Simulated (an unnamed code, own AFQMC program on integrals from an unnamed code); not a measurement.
# CH3ClOSi (singlet): quantum Monte Carlo beside coupled cluster as a free ligand, def2-SVP, part 2 of 2

unnamed code, Gaussian basis, and an in-house AFQMC program on its integrals; all values are calculated; def2-SVP, frozen cores.

### Step 8. wB97M-V (unrestricted)

Contents of in.yaml:

```yaml
crystal:
  periodic: [false, false, false]
  atoms:
    - {symbol: C, position_ang: [-0.490921, 0.984375, 1.603964]}
    - {symbol: Si, position_ang: [-1.048848, -0.058975, 0.182705]}
    - {symbol: Cl, position_ang: [-2.959704, -0.698027, 0.554241]}
    - {symbol: O, position_ang: [-0.284652, -0.429695, -1.085566]}
    - {symbol: H, position_ang: [-1.170943, 1.841576, 1.727757]}
    - {symbol: H, position_ang: [0.532663, 1.344122, 1.432134]}
    - {symbol: H, position_ang: [-0.528094, 0.397725, 2.535065]}
basis:
  gaussian: {orbitals: def2-SVP}
magnetization: {spin_polarized: true, initial_magnetization: 0}
hamiltonian: {xc: {name: wB97M-V}}
output: {orbitals: {seedname: orbitals}}
```

Command:

```console
> dft run in.yaml --threads 1 --pin off --events-out ev --progress --plain --max-ram 5632MiB --backend cpu
```

The program printed, shortened:

```text
Functional definition: wB97M-V
  name "wB97M-V"
  cite "Mardirossian & Head-Gordon, J. Chem. Phys. 144, 214110 (2016) doi:10.1063/1.4952647"
  cite "Becke, J. Chem. Phys. 107, 8554 (1997) doi:10.1063/1.475007"
  cite "Vydrov & Van Voorhis, J. Chem. Phys. 133, 244103 (2010) doi:10.1063/1.3521275"
  # Of w^i u^j: cxij and so on, Table III.
[...]
  gx(w, u) = 1 - cx + cx01*u + cx10*w
  gss(w, u) = css00 + css04*u^4 + css10*w + css20*w^2 + css43*w^4*u^3
  gos(w, u) = cos00 + cos10*w + (cos20 + cos21*u)*w^2 + (cos60 + cos61*u)*w^6
[...]
      + integral(e_c_pw_mod_opposite_spin*gos(b97_w_opposite, b97_u_opposite)) + vv10(b, c)
754 factors; integrals over basis functions are off by at most 1.1e-3 eV
216 factors; integrals over basis functions are off by at most 7.7e-6 eV
[...]
mean field -23523.72270776 eV, -864.4808645581 hartree, gradient 4.0e-5 eV, S^2 0.000000; 0 other end points of the search recorded, 0 dependent functions left out
reference -23523.72273973 eV, -864.4808657333 hartree; 24, 24 occupied and 55, 55 virtual orbitals, 754 factors
Total energy: -23523.72273973 eV, -864.4808657333 hartree
```

It took 9.5 s on 1 thread of AMD EPYC 7R13 (Zen 3), shared host; peak memory 1.6 GiB.

From the report: ⟨S²⟩ of the determinant 0.000 (pure singlet: 0.00).

### Step 9. B2PLYP (unrestricted)

Changes to in.yaml since step 8:

```diff
@@ -13,3 +13,3 @@
 magnetization: {spin_polarized: true, initial_magnetization: 0}
-hamiltonian: {xc: {name: wB97M-V}}
-output: {orbitals: {seedname: orbitals}}
+hamiltonian: {xc: {name: B2PLYP}}
+correlation: {electrons: outside_noble_gas}
```

Same command.

The program printed, shortened:

```text
Functional definition: B2PLYP
  name "B2PLYP"
  cite "Grimme, J. Chem. Phys. 124, 034108 (2006) doi:10.1063/1.2148954"
  cite "Becke, Phys. Rev. A 38, 3098 (1988) doi:10.1103/PhysRevA.38.3098"
  cite "Lee, Yang & Parr, Phys. Rev. B 37, 785 (1988) doi:10.1103/PhysRevB.37.785"
[...]
754 factors; integrals over basis functions are off by at most 1.1e-3 eV
[...]
mean field -23510.49575373 eV, -863.9947829632 hartree, gradient 3.7e-6 eV, S^2 0.000000; 0 other end points of the search recorded, 0 dependent functions left out
12 core orbitals not correlated: weight in the atoms' cores, before any rotation towards them, 1.000 or more for the frozen orbitals, at most 0.000 for the correlated occupied ones
reference -23510.49589098 eV, -863.9947880069 hartree; 12, 12 occupied and 55, 55 virtual orbitals, 754 factors
second order -18.81913187 eV of doubles, -0.00000000 eV of singles
Total energy: -23515.57705658 eV, -864.1815173987 hartree
```

Wall time 2.8 s (1 thread of AMD EPYC 7R13 (Zen 3), shared host); peak memory 1.8 GiB.

From the report: ⟨S²⟩ of the determinant 0.000 (pure singlet: 0.00).

### Step 10. Phaseless AFQMC, CISD trial on RHF

It reads the integrals that the CCSD(T) run on this determinant wrote.

Command:

```console
> afqmc ham --method phaseless --trial cisd --walkers 4000 --populations 20 --least-time 60 --time-step 0.005 --steps-per-block 50 --equilibration-blocks 28 --max-blocks 4000 --target-error 0.00018 --factor-cut 1e-05 --seed 2853 --release-times 0.2,0.4,0.6 --release-step 0.02 --release-every 5 --taylor-order 6
```

The program printed:

```text
orbitals 67  electrons 12 12  factors 542 of 754
reference energy -862.63654842 Eh
CCSD correlation -0.58548368 Eh in 13 cycles, weight of the determinant in the CISD state 0.8086
energy of the start -863.222043 Eh
 block  time / (1/Eh)  mean weight  energy / Eh
     1     0.250  0.9999  -863.202828
     2     0.500  0.9999  -863.213201
     3     0.750  0.9998  -863.222180
     4     1.000  0.9996  -863.227671
     5     1.250  1.0002  -863.233067
     6     1.500  0.9997  -863.235927
     7     1.750  0.9997  -863.237609
     8     2.000  1.0004  -863.239533
     9     2.250  0.9998  -863.241757
    10     2.500  1.0002  -863.242670
    11     2.750  0.9997  -863.242088
    16     4.000  1.0003  -863.245656
    21     5.250  0.9997  -863.242281
    26     6.500  0.9999  -863.243591
    31     7.750  0.9995  -863.242289
    36     9.000  1.0002  -863.242176
    41    10.250  1.0001  -863.240430
    46    11.500  1.0002  -863.243695
    51    12.750  1.0001  -863.241699
    56    14.000  1.0002  -863.241179
    61    15.250  1.0003  -863.241855
    66    16.500  1.0002  -863.240978
    71    17.750  1.0002  -863.242724
    76    19.000  0.9999  -863.244245
    81    20.250  1.0003  -863.241322
    86    21.500  0.9997  -863.242855
    91    22.750  1.0004  -863.240740
    96    24.000  1.0000  -863.242755
   101    25.250  1.0004  -863.244962
   106    26.500  1.0002  -863.244521
   111    27.750  0.9996  -863.242027
   116    29.000  0.9997  -863.242634
   121    30.250  1.0000  -863.241831
   126    31.500  1.0005  -863.242674
   131    32.750  0.9996  -863.242277
   136    34.000  0.9998  -863.240907
   141    35.250  1.0001  -863.241520
   146    36.500  1.0004  -863.242865
   151    37.750  0.9998  -863.242234
   156    39.000  0.9997  -863.241717
   161    40.250  1.0001  -863.243429
   166    41.500  0.9997  -863.242471
   171    42.750  1.0002  -863.239714
   176    44.000  0.9997  -863.241087
   181    45.250  0.9995  -863.243961
   186    46.500  1.0001  -863.243510
   191    47.750  1.0004  -863.242303
   196    49.000  0.9995  -863.243168
   201    50.250  1.0001  -863.243655
   206    51.500  0.9994  -863.242265
   211    52.750  1.0001  -863.243578
error from the spread of 20 populations
released: time / (1/Eh)  energy / Eh  error  mean overlap
  0.20  -863.242799  0.000239  0.9987
  0.40  -863.242979  0.000197  0.9961
  0.60  -863.242920  0.000219  0.9942
energy -863.242479 +/- 0.000210 Eh
```

Hardware: 1 × NVIDIA H100 80GB HBM3 with 2 threads of AMD EPYC 7R13 (Zen 3), shared host.

Energy -23490.0245 ± 0.0057 eV. Caveats: constraint bias not in the error.

### Step 11. Phaseless AFQMC, single-determinant trial on RHF

It reads the integrals that the CCSD(T) run on this determinant wrote.

Command:

```console
> afqmc ham --method phaseless --trial hf --walkers 4000 --populations 20 --least-time 40 --time-step 0.005 --steps-per-block 20 --equilibration-blocks 112 --max-blocks 4000 --target-error 0.0009 --factor-cut 1e-05 --seed 3926 --taylor-order 6
```

The program printed:

```text
orbitals 67  electrons 12 12  factors 542 of 754
reference energy -862.63654842 Eh
CCSD correlation -0.58548368 Eh in 13 cycles, weight of the determinant in the CISD state 0.8086
energy of the start -862.636548 Eh
 block  time / (1/Eh)  mean weight  energy / Eh
     1     0.100  1.0031  -862.795177
     2     0.200  1.0043  -862.904538
     3     0.300  1.0043  -862.984893
     4     0.400  1.0039  -863.040859
     5     0.500  1.0035  -863.083802
     6     0.600  1.0023  -863.110606
     7     0.700  1.0019  -863.131642
     8     0.800  1.0019  -863.155601
     9     0.900  1.0012  -863.173750
    10     1.000  1.0010  -863.183955
    19     1.900  1.0004  -863.230371
    28     2.800  0.9996  -863.236038
    37     3.700  1.0002  -863.241423
    46     4.600  0.9997  -863.243400
    55     5.500  1.0000  -863.243997
    64     6.400  0.9998  -863.240291
    73     7.300  0.9998  -863.245416
    82     8.200  0.9997  -863.251095
    91     9.100  0.9999  -863.245969
   100    10.000  1.0000  -863.235784
   109    10.900  0.9996  -863.234468
   118    11.800  0.9999  -863.255204
   127    12.700  1.0004  -863.252038
   136    13.600  0.9999  -863.238354
   145    14.500  0.9999  -863.245327
   154    15.400  0.9997  -863.251966
   163    16.300  1.0002  -863.249356
   172    17.200  0.9996  -863.249245
   181    18.100  0.9997  -863.248516
   190    19.000  0.9995  -863.249574
   199    19.900  1.0002  -863.241455
   208    20.800  1.0005  -863.249421
   217    21.700  1.0006  -863.244247
   226    22.600  1.0001  -863.267541
   235    23.500  0.9999  -863.255143
   244    24.400  0.9997  -863.235225
   253    25.300  0.9997  -863.243927
   262    26.200  1.0002  -863.261971
   271    27.100  1.0001  -863.247729
   280    28.000  0.9991  -863.251256
   289    28.900  0.9996  -863.251231
   298    29.800  0.9998  -863.273537
   307    30.700  0.9994  -863.257447
   316    31.600  0.9998  -863.248559
   325    32.500  0.9997  -863.257999
   334    33.400  0.9997  -863.246834
   343    34.300  1.0005  -863.239887
   352    35.200  1.0000  -863.251493
   361    36.100  1.0004  -863.254372
   370    37.000  0.9996  -863.242944
error from the spread of 20 populations
energy -863.249537 +/- 0.000858 Eh
```

Energy -23490.2166 ± 0.0234 eV. Caveats: constraint bias not in the error.

### Step 12. UHF

Changes to in.yaml since step 9:

```diff
@@ -13,3 +13,3 @@
 magnetization: {spin_polarized: true, initial_magnetization: 0}
-hamiltonian: {xc: {name: B2PLYP}}
-correlation: {electrons: outside_noble_gas}
+hamiltonian: {xc: hf}
+output: {orbitals: {seedname: orbitals}}
```

Command:

```console
> dft run in.yaml --threads 1 --pin off --events-out ev --progress --plain --max-ram 16896MiB --backend cuda --devices 0, --max-vram 18GiB
```

The program printed:

```text
Functional definition: HF
  name "HF"
  cite "Fock, Z. Phys. 61, 126 (1930) doi:10.1007/BF01340294"
  parent pbe
  exchange = exact_x
  correlation = 0
754 factors; integrals over basis functions are off by at most 1.1e-3 eV
mean field evaluation 1: about -23468.8032 eV, gradient 3.3e1 eV
mean field evaluation 2: about -23468.8049 eV, gradient 3.3e1 eV
mean field evaluation 4: about -23473.4819 eV, gradient 2.7e0 eV
mean field evaluation 8: about -23473.5363 eV, gradient 1.7e-3 eV
mean field -23473.53630900 eV, -862.6365484213 hartree, gradient 1.1e-5 eV, S^2 0.000000; 0 other end points of the search recorded, 0 dependent functions left out
reference -23473.53630900 eV, -862.6365484213 hartree; 24, 24 occupied and 55, 55 virtual orbitals, 754 factors
Total energy: -23473.53630900 eV, -862.6365484213 hartree
```

Run time: 1.3 s. Hardware: 1 × NVIDIA H100 80GB HBM3 with 1 thread of AMD EPYC 7R13 (Zen 3), shared host; peak host memory 1.8 GiB.

From the report: ⟨S²⟩ of the determinant 0.000 (pure singlet: 0.00).

### Step 13. AFQMC on the ladder

On the RHF determinant, counted from CCSDT(Q) (a yardstick, not exact):

```csv
level,energy (eV),from CCSDT(Q) (meV),statistical error (meV)
HF,-23473.5363,+16490.9,
MP2,-23488.6629,+1364.3,
CCSD,-23489.4681,+559.1,
CCSD(T),-23489.9453,+81.9,
CCSDT(Q),-23490.0272,0.0,
"Phaseless AFQMC, CISD trial, step 0.005, 4000 walkers",-23490.0245,+2.7,5.7
"Phaseless AFQMC, single-determinant trial, step 0.005, 4000 walkers",-23490.2166,-189.4,23.4
```

The functionals' totals stand on their own zeros and serve differences with other points: PBE -23513.240 eV; r2SCAN -23522.910 eV; PBE0 -23515.052 eV; B3LYP -23526.851 eV; wB97M-V -23523.723 eV; B2PLYP -23515.577 eV.

### Step 14. Outcome

What follows sums up all 2 parts.

| quantity | value |
| --- | --- |
| CCSD(T) on RHF from CCSDT(Q) | +81.9 meV |
| Phaseless AFQMC, CISD trial on RHF from CCSDT(Q) | +2.7 ± 5.7 meV |
| Phaseless AFQMC, single-determinant trial on RHF from CCSDT(Q) | -189.4 ± 23.4 meV |

In words: On RHF the phaseless walk with the CISD trial lies +2.7 meV from CCSDT(Q), within three error bars. A single-determinant trial moves the result by -192.0 meV. Error bars are statistical and leave out the constraint, the time step and what remains of the start.
